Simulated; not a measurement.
**BaGa2H2 (P-3m1): convergence test of the k-point mesh in Python**

How fine a k-point mesh does BaGa2H2 (P-3m1) need? A script is to give a convergence test of the k-point mesh; the system is BaGa2H2 (P-3m1).

Program: the Python package of the program. Level of theory: DFT PBEsol, plane waves, PAW. These are calculated values, not measurements.

## 1. The system

The structure is trigonal, space group P-3m1 (No. 164). Conventional cell: a = 4.529 Å, b = 4.529 Å, c = 4.899 Å, α = 90.00°, β = 90.00°, γ = 120.00°. Ba (site symmetry -3m) has 6 H at 2.68 Å as nearest neighbours. Ga (site symmetry 3m) is surrounded by 1 H at 1.69 Å. Around H (site symmetry 3m) lie 1 Ga at 1.69 Å.

No structure file is read: the coordinates are typed or built in the script.

## 2. The code

Input file kconv.py:

```python
"""Convergence of BaGa2H2 with the k-point mesh."""

import warnings

import dft as az
import pandas as pd

warnings.simplefilter("ignore", az.DeckWarning)

cell = (
    az.Lattice.from_parameters(4.5286, 4.5286, 4.8991, alpha=90.0, beta=90.0, gamma=120.0)
    .atom("Ba", [0.0, 0.0, 0.0])
    .atom("Ga", [1 / 3, 2 / 3, 0.468])
    .atom("Ga", [2 / 3, 1 / 3, 0.532])
    .atom("H", [1 / 3, 2 / 3, 0.1232])
    .atom("H", [2 / 3, 1 / 3, 0.8768])
)

setup = cell.calculation()
setup = setup.pseudopotentials("paw")
setup = setup.functional("PBEsol").occupations("Fermi-Dirac")
setup = setup.basis(550)

rows = []
for value in [(2, 2, 2), (3, 3, 2), (4, 4, 3), (5, 5, 4), (6, 6, 5), (7, 7, 6)]:
    summary = setup.kpoints(*value).run(threads=1, backend="cpu").report
    rows.append((value, summary["free_energy_ev"] / len(summary["lattice"]["sites"]), summary["n_iterations"], summary["n_kpoints"]))

table = pd.DataFrame(rows, columns=["mesh", "F/atom (eV)", "iterations", "k-points"])
print(table.round(5).to_string(index=False))

# the last row is the reference
for row in rows[:-1]:
    shift = 1000 * (row[1] - rows[-1][1])
    print(f"{row[0]}: {shift:+.2f} meV/atom" + ("  (within 5 meV)" if abs(shift) < 5 else ""))
```

## 3. The calls as engine input

The engine receives this input (first run):

```yaml
crystal:
  lattice:
    a: 4.5286
    b: 4.5286
    c: 4.8991
    alpha: 90.0
    beta: 90.0
    gamma: 120.0
  atoms:
    - { symbol: Ba, position: [0.0, 0.0, 0.0] }
    - { symbol: Ga, position: [0.3333333333333333, 0.6666666666666666, 0.468] }
    - { symbol: Ga, position: [0.6666666666666666, 0.3333333333333333, 0.532] }
    - { symbol: H, position: [0.3333333333333333, 0.6666666666666666, 0.1232] }
    - { symbol: H, position: [0.6666666666666666, 0.3333333333333333, 0.8768] }
basis:
  ecutwfc: 550.0
kpoints:
  mp_grid:
    grid: [2, 2, 2]
hamiltonian:
  xc: pbesol
  pseudopotentials:
    kind: paw
scf:
  occupations:
    method: fermi_dirac
```

## 4. Launch

Run with:

```console
$ python kconv.py
```

The log of the run:

```text
     mesh  F/atom (eV)  iterations  k-points
(2, 2, 2)  -2676.34195           8         4
(3, 3, 2)  -2676.48140           7         6
(4, 4, 3)  -2676.53747           7         9
(5, 5, 4)  -2676.54615           8        17
(6, 6, 5)  -2676.54962           7        27
(7, 7, 6)  -2676.55072           8        40
(2, 2, 2): +208.78 meV/atom
(3, 3, 2): +69.33 meV/atom
(4, 4, 3): +13.26 meV/atom
(5, 5, 4): +4.58 meV/atom  (within 5 meV)
(6, 6, 5): +1.10 meV/atom  (within 5 meV)
```

It took 21 s on 1 thread of Arm Neoverse V1, shared host; peak memory 0.53 GiB.

## 5. What changed from run to run

The engine's inputs for some of the other runs:

Run 2, against run 1:

```diff
@@ -19 +19 @@
-    grid: [2, 2, 2]
+    grid: [3, 3, 2]
```

Run 4, against run 1:

```diff
@@ -19 +19 @@
-    grid: [2, 2, 2]
+    grid: [5, 5, 4]
```

Run 5, against run 1:

```diff
@@ -19 +19 @@
-    grid: [2, 2, 2]
+    grid: [6, 6, 5]
```

## 6. The runs side by side

One row for each of the 6 runs:

```csv
run,k mesh,energy from run 6 (meV/atom),SCF cycles,CPU time (s)
1,"[2, 2, 2]",208.78,8,1.2
2,"[3, 3, 2]",69.33,7,1.2
3,"[4, 4, 3]",13.26,7,1.9
4,"[5, 5, 4]",4.58,8,3.1
5,"[6, 6, 5]",1.10,7,4.6
6,"[7, 7, 6]",0.00,8,7.1
```

Energies are free energies F = E - TS of the smeared occupations. 

## 7. Results

| quantity | value |
| --- | --- |
| runs compared | 6 |
| last run but one, from the last | +1.10 meV/atom |
| within 5 meV/atom of the last run from | [5, 5, 4] |

**Reading.** From 5×5×4 on it stays within 5 meV an atom of the value at 7×7×6; the first row (2×2×2) is off by 208.8 meV and the last but one by 1.10 meV. This holds for F at a smearing of 0.1 eV; a narrower one needs a denser mesh. Shifts are counted from the finest mesh, which is itself no proven limit.
